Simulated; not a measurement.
# BGeC (quartet): one geometry, many settings, part 2 of 2

Gaussian basis; the settings change from run to run. Earlier steps stand in the parts before.

### Step 6. HF (ROHF)/cc-pVDZ

Contents of in.yaml:

```yaml
crystal:
  periodic: [false, false, false]
  atoms:
    - {symbol: B, position_ang: [0.000000, 0.000000, 1.564300]}
    - {symbol: C, position_ang: [0.000000, 0.000000, 0.167100]}
    - {symbol: Ge, position_ang: [0.000000, 0.000000, -1.731400]}
basis:
  gaussian: {orbitals: cc-pVDZ}
magnetization: {spin_polarized: false, initial_magnetization: 3}
hamiltonian: {xc: hf}
output: {forces: true, orbitals: {seedname: orbitals}}
```

Run with:

```console
dft run in.yaml --threads 1 --pin off --events-out ev --progress --plain --max-ram 2393MiB
```

Output, cut to the lines that bear on the results:

```text
Functional definition: HF
  name "HF"
  cite "Fock, Z. Phys. 61, 126 (1930) doi:10.1007/BF01340294"
  parent pbe
[...]
597 factors; integrals over basis functions are off by at most 7.4e-4 eV
[...]
mean field -58169.63471425 eV, -2137.6946469543 hartree, gradient 1.3e-5 eV, S^2 3.750000; 3 other end points of the search recorded, 0 dependent functions left out
[...]
reference -58169.63471425 eV, -2137.6946469543 hartree; 23, 20 occupied and 32, 35 virtual orbitals, 597 factors
Total energy: -58169.63471425 eV, -2137.6946469543 hartree
Atom 0 at     0.000000     0.000000     1.564300 Å, force     0.000000    -0.000000    -0.668019 eV/Å
Atom 1 at     0.000000     0.000000     0.167100 Å, force    -0.000000     0.000000     0.857518 eV/Å
Atom 2 at     0.000000     0.000000    -1.731400 Å, force     0.000000    -0.000000    -0.189498 eV/Å
Dipole moment:     0.000000    -0.000000     0.140452 e Å
```

Run time: 2.4 s. Hardware: 1 thread of Arm Neoverse V2, shared host.

### Step 7. CCSDT(Q)/B/STO-3G

in.yaml, as its differences from that of step 6:

```diff
@@ -7,5 +7,5 @@
 basis:
-  gaussian: {orbitals: cc-pVDZ}
+  gaussian: {orbitals: STO-3G}
 magnetization: {spin_polarized: false, initial_magnetization: 3}
-hamiltonian: {xc: hf}
-output: {forces: true, orbitals: {seedname: orbitals}}
+hamiltonian: {xc: {name: PBE0}}
+correlation: {method: ccsdt_q_b, electrons: outside_noble_gas}
```

Same command.

Output, cut to the lines that bear on the results:

```text
Functional definition: PBE0
  name "PBE0"
  cite "Adamo & Barone, J. Chem. Phys. 110, 6158 (1999) doi:10.1063/1.478522"
  cite "Perdew, Burke & Ernzerhof, Phys. Rev. Lett. 77, 3865 (1996) doi:10.1103/PhysRevLett.77.3865"
  parent pbe
[...]
386 factors; integrals over basis functions are off by at most 3.6e-8 eV
[...]
mean field -57541.46741324 eV, -2114.6099244293 hartree, gradient 8.6e-6 eV, S^2 3.750000; 10 other end points of the search recorded, 0 dependent functions left out
[...]
16 core orbitals not correlated, not the lowest: weight in the atoms' cores, before any rotation towards them, 0.876 or more for the frozen orbitals, at most 0.080 for the correlated occupied ones
reference -57502.95080623 eV, -2113.1944652289 hartree; 7, 4 occupied and 5, 8 virtual orbitals, 386 factors
second order -3.13359278 eV of doubles, -0.16324535 eV of singles
cycle   1  -3.44300093 eV  change   -1.5e-1 eV  update   9.9e-2
[...]
cycle  38  -3.94054254 eV  change    6.8e-7 eV  update   1.3e-6
perturbative correction -0.02137448 eV, -0.0007854978 hartree
WARN: in the space of 9 natural orbitals, full CI finds another state of this spin 1.158 eV below this run's state, or below the method's energy where it doesn't find this run's state
Total energy: -57506.91272326 eV, -2113.3400629942 hartree
```

Run time: 8 s. Hardware: 1 thread of Arm Neoverse V2, shared host.

From the report: correlation -3.9619 eV; T1 0.021; largest double amplitude 0.12. The orbitals are Kohn-Sham ones, so correlation energy and T1 don't compare with those on Hartree-Fock orbitals. The report marks this result as in doubt.

### Step 8. CASSCF(7,5)/STO-3G

in.yaml, as its differences from that of step 7:

```diff
@@ -9,3 +9,5 @@
 magnetization: {spin_polarized: false, initial_magnetization: 3}
-hamiltonian: {xc: {name: PBE0}}
-correlation: {method: ccsdt_q_b, electrons: outside_noble_gas}
+correlation: {active_space: {window: {electrons: 7, orbitals: 5}, states: [{multiplicity: 4, weights: [0.5, 1]}], root: 0}}
+accuracy: high
+scf: {lower_state_search: off}
+output: {forces: true}
```

Same command.

Output, cut to the lines that bear on the results:

```text
Functional definition: HF
  name "HF"
  cite "Fock, Z. Phys. 61, 126 (1930) doi:10.1007/BF01340294"
  parent pbe
[...]
403 factors; integrals over basis functions are off by at most 3.5e-9 eV
[...]
mean field -57504.19536176 eV, -2113.2402018011 hartree, gradient 2.8e-8 eV, S^2 3.750000; 0 other end points of the search recorded, 0 dependent functions left out
reference -57504.19536176 eV, -2113.2402018011 hartree; 23, 20 occupied and 5, 8 virtual orbitals, 403 factors
state -57504.44539386 eV, -2113.2493903114 hartree
state -57504.19201163 eV, -2113.2400786861 hartree
[...]
Total energy: -57504.44539386 eV, -2113.2493903114 hartree
Atom 0 at     0.000000     0.000000     1.564300 Å, force     0.000000    -0.000000    -4.417698 eV/Å
Atom 1 at     0.000000     0.000000     0.167100 Å, force     0.000000     0.000000     1.934138 eV/Å
Atom 2 at     0.000000     0.000000    -1.731400 Å, force    -0.000000     0.000000     2.483560 eV/Å
Dipole moment:     0.000000    -0.000000     0.166578 e Å
Checks for a lower state left out: stability, starts, cluster_reference, orbital_swaps, neighbouring_geometries, increment
```

It took 0.51 s on 1 thread of Arm Neoverse V2, shared host.

From the report: 10 determinants; active occupations (of the averaged states) 2.00, 1.67, 1.33, 1.00, 1.00.

### Step 9. CCSD(T) on UHF/def2-mTZVP

Contents of in.yaml:

```yaml
crystal:
  periodic: [false, false, false]
  atoms:
    - {symbol: B, position_ang: [0.000000, 0.000000, 1.564300]}
    - {symbol: C, position_ang: [0.000000, 0.000000, 0.167100]}
    - {symbol: Ge, position_ang: [0.000000, 0.000000, -1.731400]}
basis:
  gaussian: {orbitals: def2-mTZVP}
magnetization: {spin_polarized: true, initial_magnetization: 3}
correlation: {method: ccsd_t, electrons: outside_noble_gas, diis_vectors: 4}
output: {forces: true}
```

Launched as before.

Output, cut to the lines that bear on the results:

```text
Functional definition: HF
  name "HF"
  cite "Fock, Z. Phys. 61, 126 (1930) doi:10.1007/BF01340294"
  parent pbe
[...]
686 factors; integrals over basis functions are off by at most 1.2e-3 eV
[...]
mean field -58170.88806015 eV, -2137.7407065664 hartree, gradient 1.3e-6 eV, S^2 3.801497; 17 other end points of the search recorded, 0 dependent functions left out
determinant -58170.88806015 eV, -2137.7407065664 hartree, with singles and doubles -58177.38267193 eV, -2137.9793791473 hartree
determinant -58170.77130602 eV, -2137.7364159313 hartree, with singles and doubles -58177.20881767 eV, -2137.9729901209 hartree
determinant -58169.64323399 eV, -2137.6949600488 hartree, with singles and doubles -58175.88766047 eV, -2137.9244384894 hartree
determinant -58169.27303348 eV, -2137.6813554309 hartree, with singles and doubles -58175.61352172 eV, -2137.9143640760 hartree
[...]
16 core orbitals not correlated: weight in the atoms' cores, before any rotation towards them, 0.999 or more for the frozen orbitals, at most 0.001 for the correlated occupied ones
reference -58170.88806015 eV, -2137.7407065664 hartree; 7, 4 occupied and 51, 54 virtual orbitals, 686 factors
second order -5.66918195 eV of doubles, -0.00000000 eV of singles
cycle   1  -6.50056797 eV  change    1.0e-6 eV  update   2.5e-6
[...]
cycle   7  -6.50056806 eV  change    3.9e-8 eV  update   8.0e-8
perturbative correction -0.34881953 eV, -0.0128188812 hartree
[...]
Total energy: -58177.73744774 eV, -2137.9924169176 hartree
Atom 0 at     0.000000     0.000000     1.564300 Å, force    -0.000000    -0.000000     0.281974 eV/Å
Atom 1 at     0.000000     0.000000     0.167100 Å, force    -0.000000     0.000000     0.338191 eV/Å
Atom 2 at     0.000000     0.000000    -1.731400 Å, force     0.000000     0.000000    -0.620166 eV/Å
Dipole moment:     0.000000     0.000000     0.005634 e Å
```

Run time: 49 s. Hardware: 1 thread of Arm Neoverse V2, shared host; peak memory 0.32 GiB.

From the report: ⟨S²⟩ of the determinant 3.801 (pure quartet: 3.75); correlation -6.8494 eV; T1 0.031; largest double amplitude 0.06.

### Step 10. CCSDT on UHF/cc-pVDZ

in.yaml, as its differences from that of step 9:

```diff
@@ -7,5 +7,4 @@
 basis:
-  gaussian: {orbitals: def2-mTZVP}
+  gaussian: {orbitals: cc-pVDZ}
 magnetization: {spin_polarized: true, initial_magnetization: 3}
-correlation: {method: ccsd_t, electrons: outside_noble_gas, diis_vectors: 4}
-output: {forces: true}
+correlation: {method: ccsdt, electrons: outside_noble_gas}
```

Launched as before.

Output, cut to the lines that bear on the results:

```text
Functional definition: HF
  name "HF"
  cite "Fock, Z. Phys. 61, 126 (1930) doi:10.1007/BF01340294"
  parent pbe
[...]
1033 factors; integrals over basis functions are off by at most 1.6e-7 eV
[...]
mean field -58169.81254280 eV, -2137.7011820328 hartree, gradient 2.2e-6 eV, S^2 3.802071; 17 other end points of the search recorded, 0 dependent functions left out
determinant -58169.81254280 eV, -2137.7011820328 hartree, with singles and doubles -58176.17647120 eV, -2137.9350520877 hartree
determinant -58169.68480114 eV, -2137.6964876133 hartree, with singles and doubles -58175.99134326 eV, -2137.9282487615 hartree
determinant -58168.47733614 eV, -2137.6521140931 hartree, with singles and doubles -58174.56919889 eV, -2137.8759859200 hartree
determinant -58168.16789476 eV, -2137.6407423322 hartree, with singles and doubles -58174.46084307 eV, -2137.8720039168 hartree
determinant -58166.32435931 eV, -2137.5729936540 hartree, with singles and doubles -58172.49037920 eV, -2137.7995907056 hartree
determinant -58169.81254280 eV, -2137.7011820328 hartree, with singles and doubles -58176.18000935 eV, -2137.9351821127 hartree
determinant -58169.68480114 eV, -2137.6964876133 hartree, with singles and doubles -58175.99657077 eV, -2137.9284408689 hartree
16 core orbitals not correlated: weight in the atoms' cores, before any rotation towards them, 0.999 or more for the frozen orbitals, at most 0.000 for the correlated occupied ones
reference -58169.81254280 eV, -2137.7011820328 hartree; 7, 4 occupied and 32, 35 virtual orbitals, 1033 factors
second order -5.47951321 eV of doubles, -0.00000000 eV of singles
cycle   1  -5.98078746 eV  change   -5.0e-1 eV  update   1.0e-1
[...]
cycle  35  -6.77570319 eV  change    2.5e-7 eV  update   7.1e-7
Total energy: -58176.58824599 eV, -2137.9501845324 hartree
```

Wall time 45 s (1 thread of Arm Neoverse V2, shared host).

From the report: ⟨S²⟩ of the determinant 3.802 (pure quartet: 3.75); correlation -6.7757 eV; T1 0.037; largest double amplitude 0.36.

### Step 11. All runs side by side

 † marks a result that the program doubts.

```csv
level,correlated,functions,energy (eV),time
MP2 on ROHF/STO-3G,outside noble gas,28,-57507.3111,1.6 s
CCSD on ROHF/cc-pVDZ,outside noble gas,55,-58176.1729,4.2 s
HF (ROHF)/STO-3G (beside a point charge),,28,-57504.6471,0.87 s
"MRCISD+Q(relaxed)(15,9)/STO-3G (mean of several states) †",valence,28,-57508.2257,7 s
HF (ROHF)/cc-pVDZ,,55,-58169.6347,2.4 s
CCSDT(Q)/B/STO-3G (on PBE0 orbitals) †,outside noble gas,28,-57506.9127,8 s
"CASSCF(7,5)/STO-3G (lowest root of an average)",,28,-57504.4454,0.51 s
CCSD(T) on UHF/def2-mTZVP,outside noble gas,74,-58177.7374,49 s
CCSDT on UHF/cc-pVDZ,outside noble gas,55,-58176.5882,45 s
```

### Step 12. Outcome

This closing draws on all 2 parts.

| quantity | value |
| --- | --- |
| runs | 9 |
| quickest | CASSCF(7,5)/STO-3G (lowest root of an average), 0.51 s |
| slowest | CCSD(T) on UHF/def2-mTZVP, 49 s |

What this shows: Total energies in different bases, with other cores or another treatment of relativity can't be set against each other. «valence» and «outside noble gas» are the program's key words; the logs give how many orbitals each freezes, and for Ga to Kr the 3d shell needn't follow the word's plain sense. CCSD(T) on UHF/def2-mTZVP took 96 times as long as CASSCF(7,5)/STO-3G (lowest root of an average); the jobs differ in more than the method.
